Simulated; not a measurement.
# CH6B2BrN: a spread of methods and bases

How do the results and run time of CH6B2BrN respond when the settings are drawn wide?

Computed with an electronic-structure code, Gaussian basis. Level: the settings change from run to run.

## (1) The molecule

The structure was relaxed beforehand with PBE0-D4 in a triple-zeta def2 set.

SMILES `CBB(N)Br`, 11 atoms, charge 0, spin multiplicity 1.

Atoms are counted from 1 here; the program's logs count them from 0.

Bond lengths: C1–B2 1.559 Å, C1–H6 1.103 Å, C1–H7 1.093 Å, C1–H8 1.091 Å, B2–B3 1.672 Å, B2–H9 1.204 Å, B3–N4 1.383 Å, B3–Br5 1.965 Å, N4–H10 1.007 Å, N4–H11 1.006 Å. Angles: B2–C1–H6 104.4°, B2–C1–H7 113.8°, B2–C1–H8 115.9°, H6–C1–H7 105.1°, H6–C1–H8 106.9°, H7–C1–H8 109.9°, C1–B2–B3 123.9°, C1–B2–H9 117.6°, B3–B2–H9 118.4°, B2–B3–N4 134.1°, B2–B3–Br5 108.4°, N4–B3–Br5 117.5°, B3–N4–H10 123.1°, B3–N4–H11 122.6°, H10–N4–H11 114.3°.

## (2) rPW86-PBE/ANO-RCC-VTZP

This run has D3(BJ) with three-body dispersion, relativity set to none, high accuracy.

Input file in.yaml:

```yaml
crystal:
  periodic: [false, false, false]
  atoms:
    - {symbol: C, position_ang: [-0.743404, 0.753069, -1.446055]}
    - {symbol: B, position_ang: [-0.847561, 0.147972, -0.013273]}
    - {symbol: B, position_ang: [0.471564, -0.172513, 0.962226]}
    - {symbol: N, position_ang: [1.291533, -1.272125, 1.140935]}
    - {symbol: Br, position_ang: [0.848352, 1.426550, 2.040098]}
    - {symbol: H, position_ang: [-0.919187, -0.103735, -2.118657]}
    - {symbol: H, position_ang: [-1.536398, 1.467332, -1.681129]}
    - {symbol: H, position_ang: [0.226314, 1.174005, -1.715608]}
    - {symbol: H, position_ang: [-1.948695, -0.060560, 0.425639]}
    - {symbol: H, position_ang: [2.057969, -1.286627, 1.793797]}
    - {symbol: H, position_ang: [1.164713, -2.130568, 0.632729]}
basis:
  gaussian: {orbitals: ANO-RCC-VTZP}
hamiltonian: {xc: {name: rPW86-PBE}, dispersion: d3bjatm, pseudopotentials: {relativity: none}}
accuracy: high
```

Command:

```
$ dft run in.yaml --threads 4 --pin off --events-out ev --progress --plain --max-ram 10444MiB
```

The program printed:

```text
Functional definition: rPW86-PBE
  name "rPW86-PBE"
  cite "Murray, Lee & Langreth, J. Chem. Theory Comput. 5, 2754 (2009) doi:10.1021/ct900365q"
  cite "Perdew, Burke & Ernzerhof, Phys. Rev. Lett. 77, 3865 (1996) doi:10.1103/PhysRevLett.77.3865"
  parent pbe
  exchange = rpw86_x
  correlation = pbe_c
4720 factors; integrals over basis functions are off by at most 4.5e-9 eV
mean field evaluation 1: about -73449.6528 eV, gradient 9.7e1 eV
mean field evaluation 2: about -73370.5481 eV, gradient 1.8e2 eV
mean field evaluation 4: about -73469.0202 eV, gradient 2.1e1 eV
mean field evaluation 8: about -73470.1778 eV, gradient 4.3e-1 eV
mean field evaluation 16: about -73470.1782 eV, gradient 1.8e-5 eV
mean field -73470.17819153 eV, -2699.9792486632 hartree, gradient 2.1e-8 eV, S^2 0.000000; 0 other end points of the search recorded, 0 dependent functions left out
reference -73470.17821358 eV, -2699.9792494737 hartree; 32, 32 occupied and 215, 215 virtual orbitals, 4720 factors
WARN: the results are in doubt because the basis set is contracted for relativity, which is off
Total energy: -73470.40945492 eV, -2699.9877474362 hartree
In doubt: the basis set is contracted for relativity, which is off
```

Run time: 99 s. Hardware: 4 threads of Arm Neoverse V1, shared host; peak memory 2.2 GiB.

## (3) wPBEh/6-31G

Options: charge +1, multiplicity 2, the search for lower states set to off.

in.yaml, as its differences from that of step 2:

```diff
@@ -15,4 +15,7 @@
 basis:
-  gaussian: {orbitals: ANO-RCC-VTZP}
-hamiltonian: {xc: {name: rPW86-PBE}, dispersion: d3bjatm, pseudopotentials: {relativity: none}}
-accuracy: high
+  gaussian: {orbitals: 6-31G}
+total_charge: 1
+magnetization: {spin_polarized: true, initial_magnetization: 1}
+hamiltonian: {xc: {name: wPBEh}}
+scf: {lower_state_search: off}
+output: {forces: true}
```

The command is unchanged.

The program printed, shortened:

```text
Functional definition: wPBEh
  name "wPBEh"
  cite "Heyd, Scuseria & Ernzerhof, J. Chem. Phys. 118, 8207 (2003) doi:10.1063/1.1564060"
  cite "Krukau, Vydrov, Izmaylov & Scuseria, J. Chem. Phys. 125, 224106 (2006) doi:10.1063/1.2404663"
  cite "Heyd & Scuseria, J. Chem. Phys. 120, 7274 (2004) doi:10.1063/1.1668634"
  cite "Ernzerhof & Perdew, J. Chem. Phys. 109, 3313 (1998) doi:10.1063/1.476928"
  cite "Perdew, Burke & Ernzerhof, Phys. Rev. Lett. 77, 3865 (1996) doi:10.1103/PhysRevLett.77.3865"
  parent pbe
[...]
962 factors; integrals over basis functions are off by at most 2.7e-4 eV
119 factors; integrals over basis functions are off by at most 2.8e-7 eV
[...]
mean field -73991.84169916 eV, -2719.1500289727 hartree, gradient 5.0e-6 eV, S^2 0.754702; 0 other end points of the search recorded, 0 dependent functions left out
[...]
Atom 2 at     0.471564    -0.172513     0.962226 Å, force     2.265236    -0.572291     1.915384 eV/Å
Atom 3 at     1.291533    -1.272125     1.140935 Å, force    -1.029437     0.385560    -0.693640 eV/Å
Atom 4 at     0.848352     1.426550     2.040098 Å, force    -0.403757     0.199776    -0.262611 eV/Å
Atom 5 at    -0.919187    -0.103735    -2.118657 Å, force    -0.005290    -0.109835    -0.144062 eV/Å
Atom 6 at    -1.536398     1.467332    -1.681129 Å, force    -0.256136     0.266347     0.240007 eV/Å
Atom 7 at     0.226314     1.174005    -1.715608 Å, force     0.034529     0.176293    -0.208751 eV/Å
Atom 8 at    -1.948695    -0.060560     0.425639 Å, force     0.271407    -0.450803     0.569871 eV/Å
Atom 9 at     2.057969    -1.286627     1.793797 Å, force     0.206175    -0.032526     0.121420 eV/Å
Atom 10 at     1.164713    -2.130568     0.632729 Å, force     0.027647    -0.340701    -0.111454 eV/Å
Dipole moment:    -0.113169    -0.767879    -0.559781 e Å
Checks for a lower state left out: stability, starts, cluster_reference, orbital_swaps, neighbouring_geometries, increment
```

It took 2.6 s on 4 threads of Arm Neoverse V1, shared host.

Largest force 3.257 eV/Å, ⟨S²⟩ 0.755.

## (4) BHLYP/aug-cc-pVDZ

Set apart from the defaults: a point charge of 1.00 e beside it, the search for lower states set to full.

in.yaml, as its differences from that of step 3:

```diff
@@ -15,7 +15,5 @@
 basis:
-  gaussian: {orbitals: 6-31G}
-total_charge: 1
-magnetization: {spin_polarized: true, initial_magnetization: 1}
-hamiltonian: {xc: {name: wPBEh}}
-scf: {lower_state_search: off}
+  gaussian: {orbitals: aug-cc-pVDZ, point_charges: [{charge: 1.00, position_ang: [6.085, 0.772, 0.432]}]}
+hamiltonian: {xc: {name: BHLYP}}
+scf: {lower_state_search: full}
 output: {forces: true}
```

The command is unchanged.

The program printed, shortened:

```text
Functional definition: BHLYP
  name "BHLYP"
  cite "Becke, J. Chem. Phys. 98, 1372 (1993) doi:10.1063/1.464304"
  cite "Becke, Phys. Rev. A 38, 3098 (1988) doi:10.1103/PhysRevA.38.3098"
  cite "Lee, Yang & Parr, Phys. Rev. B 37, 785 (1988) doi:10.1103/PhysRevB.37.785"
[...]
1821 factors; integrals over basis functions are off by at most 6.1e-4 eV
[...]
mean field -74023.01242269 eV, -2720.2955319341 hartree, gradient 1.2e-5 eV, S^2 0.000000; 0 other end points of the search recorded, 0 dependent functions left out
[...]
reference -74023.01265459 eV, -2720.2955404560 hartree; 32, 32 occupied and 150, 150 virtual orbitals, 1821 factors
Total energy: -74023.01265459 eV, -2720.2955404560 hartree
Atom 0 at    -0.743404     0.753069    -1.446055 Å, force    -0.008724    -0.035684    -0.067390 eV/Å
Atom 1 at    -0.847561     0.147972    -0.013273 Å, force    -0.285617    -0.061523    -0.083217 eV/Å
Atom 2 at     0.471564    -0.172513     0.962226 Å, force    -0.149131    -0.065013    -0.050907 eV/Å
Atom 3 at     1.291533    -1.272125     1.140935 Å, force     0.407680    -0.133324    -0.081984 eV/Å
Atom 4 at     0.848352     1.426550     2.040098 Å, force     0.259604     0.179415     0.176630 eV/Å
Atom 5 at    -0.919187    -0.103735    -2.118657 Å, force     0.005052     0.035253     0.014256 eV/Å
Atom 6 at    -1.536398     1.467332    -1.681129 Å, force     0.057928    -0.028359     0.023119 eV/Å
Atom 7 at     0.226314     1.174005    -1.715608 Å, force    -0.024144     0.023069    -0.023526 eV/Å
Atom 8 at    -1.948695    -0.060560     0.425639 Å, force     0.130540     0.005041    -0.012590 eV/Å
Atom 9 at     2.057969    -1.286627     1.793797 Å, force    -0.294686    -0.069799    -0.024560 eV/Å
Atom 10 at     1.164713    -2.130568     0.632729 Å, force    -0.043417     0.102300     0.117071 eV/Å
Dipole moment:    -0.100667    -0.563099    -0.255631 e Å
```

Wall time 5.5 s (4 threads of Arm Neoverse V1, shared host); peak memory 0.6 GiB.

Largest force 0.437 eV/Å, dipole 3.01 D.

## (5) revPBE0/ANO-RCC-VTZP

This run has charge +1, multiplicity 2, high accuracy.

in.yaml, as its differences from that of step 4:

```diff
@@ -15,5 +15,7 @@
 basis:
-  gaussian: {orbitals: aug-cc-pVDZ, point_charges: [{charge: 1.00, position_ang: [6.085, 0.772, 0.432]}]}
-hamiltonian: {xc: {name: BHLYP}}
-scf: {lower_state_search: full}
+  gaussian: {orbitals: ANO-RCC-VTZP}
+total_charge: 1
+magnetization: {spin_polarized: true, initial_magnetization: 1}
+hamiltonian: {xc: {name: revPBE0}}
+accuracy: high
 output: {forces: true}
```

Launched as before.

The program printed, shortened:

```text
Functional definition: revPBE0
  name "revPBE0"
  cite "Zhang & Yang, Phys. Rev. Lett. 80, 890 (1998) doi:10.1103/PhysRevLett.80.890"
  cite "Adamo & Barone, J. Chem. Phys. 110, 6158 (1999) doi:10.1063/1.478522"
  cite "Perdew, Burke & Ernzerhof, Phys. Rev. Lett. 77, 3865 (1996) doi:10.1103/PhysRevLett.77.3865"
[...]
4711 factors; integrals over basis functions are off by at most 4.5e-9 eV
[...]
mean field -74887.73704259 eV, -2752.0735755837 hartree, gradient 5.7e-8 eV, S^2 0.758702; 4 other end points of the search recorded, 0 dependent functions left out
[...]
reference -74887.73704751 eV, -2752.0735757646 hartree; 32, 31 occupied and 215, 216 virtual orbitals, 4711 factors
Total energy: -74887.73704751 eV, -2752.0735757646 hartree
Relativity: scalar
Atom 0 at    -0.743404     0.753069    -1.446055 Å, force     0.941675    -0.720171     0.565124 eV/Å
Atom 1 at    -0.847561     0.147972    -0.013273 Å, force    -2.230618     1.513874    -2.220707 eV/Å
Atom 2 at     0.471564    -0.172513     0.962226 Å, force     2.720034    -0.494578     2.314523 eV/Å
Atom 3 at     1.291533    -1.272125     1.140935 Å, force    -1.033261     0.446539    -0.672998 eV/Å
Atom 4 at     0.848352     1.426550     2.040098 Å, force    -0.588618    -0.287850    -0.645756 eV/Å
Atom 5 at    -0.919187    -0.103735    -2.118657 Å, force     0.010166    -0.053317    -0.005403 eV/Å
Atom 6 at    -1.536398     1.467332    -1.681129 Å, force    -0.195022     0.146245     0.285576 eV/Å
Atom 7 at     0.226314     1.174005    -1.715608 Å, force    -0.048511     0.091243    -0.169670 eV/Å
Atom 8 at    -1.948695    -0.060560     0.425639 Å, force     0.324212    -0.449094     0.566581 eV/Å
Atom 9 at     2.057969    -1.286627     1.793797 Å, force     0.039013    -0.007009     0.001621 eV/Å
Atom 10 at     1.164713    -2.130568     0.632729 Å, force     0.060931    -0.185883    -0.018890 eV/Å
Dipole moment:    -0.109526    -0.680409    -0.510933 e Å
```

It took 4.6 min on 4 threads of Arm Neoverse V1, shared host; peak memory 2.8 GiB.

Largest force 3.606 eV/Å, ⟨S²⟩ 0.759.

## (6) B2PLYP/def2-SVP

Set apart from the defaults: high accuracy, the search for lower states set to full.

in.yaml, as its differences from that of step 5:

```diff
@@ -15,7 +15,6 @@
 basis:
-  gaussian: {orbitals: ANO-RCC-VTZP}
-total_charge: 1
-magnetization: {spin_polarized: true, initial_magnetization: 1}
-hamiltonian: {xc: {name: revPBE0}}
+  gaussian: {orbitals: def2-SVP}
+hamiltonian: {xc: {name: B2PLYP}}
 accuracy: high
+scf: {lower_state_search: full}
 output: {forces: true}
```

The command is unchanged.

The program printed, shortened:

```text
Functional definition: B2PLYP
  name "B2PLYP"
  cite "Grimme, J. Chem. Phys. 124, 034108 (2006) doi:10.1063/1.2148954"
  cite "Becke, Phys. Rev. A 38, 3098 (1988) doi:10.1103/PhysRevA.38.3098"
  cite "Lee, Yang & Parr, Phys. Rev. B 37, 785 (1988) doi:10.1103/PhysRevB.37.785"
[...]
2682 factors; integrals over basis functions are off by at most 1.0e-8 eV
[...]
mean field -73992.43552985 eV, -2719.1718518477 hartree, gradient 9.2e-8 eV, S^2 0.000000; 0 other end points of the search recorded, 0 dependent functions left out
13 core orbitals not correlated: weight in the atoms' cores, before any rotation towards them, 1.000 or more for the frozen orbitals, at most 0.000 for the correlated occupied ones
reference -73992.43555805 eV, -2719.1718528841 hartree; 19, 19 occupied and 86, 86 virtual orbitals, 2682 factors
second order -23.26322080 eV of doubles, -0.00000000 eV of singles
[...]
Atom 1 at    -0.847561     0.147972    -0.013273 Å, force    -0.075498    -0.014328     0.000980 eV/Å
Atom 2 at     0.471564    -0.172513     0.962226 Å, force     0.057864     0.084963     0.095446 eV/Å
Atom 3 at     1.291533    -1.272125     1.140935 Å, force    -0.020372    -0.015128    -0.028056 eV/Å
Atom 4 at     0.848352     1.426550     2.040098 Å, force     0.031004     0.139570     0.095496 eV/Å
Atom 5 at    -0.919187    -0.103735    -2.118657 Å, force    -0.034562    -0.179850    -0.115289 eV/Å
Atom 6 at    -1.536398     1.467332    -1.681129 Å, force    -0.179089     0.172990    -0.045849 eV/Å
Atom 7 at     0.226314     1.174005    -1.715608 Å, force     0.221246     0.104447    -0.057574 eV/Å
Atom 8 at    -1.948695    -0.060560     0.425639 Å, force    -0.189895    -0.041489     0.060797 eV/Å
Atom 9 at     2.057969    -1.286627     1.793797 Å, force     0.224425     0.000234     0.193437 eV/Å
Atom 10 at     1.164713    -2.130568     0.632729 Å, force    -0.031980    -0.264355    -0.148163 eV/Å
Dipole moment:     0.217039    -0.570949    -0.215726 e Å
```

Wall time 16 s (4 threads of Arm Neoverse V1, shared host); peak memory 0.65 GiB.

Largest force 0.305 eV/Å, dipole 3.11 D.

[end of part 1 of 2]
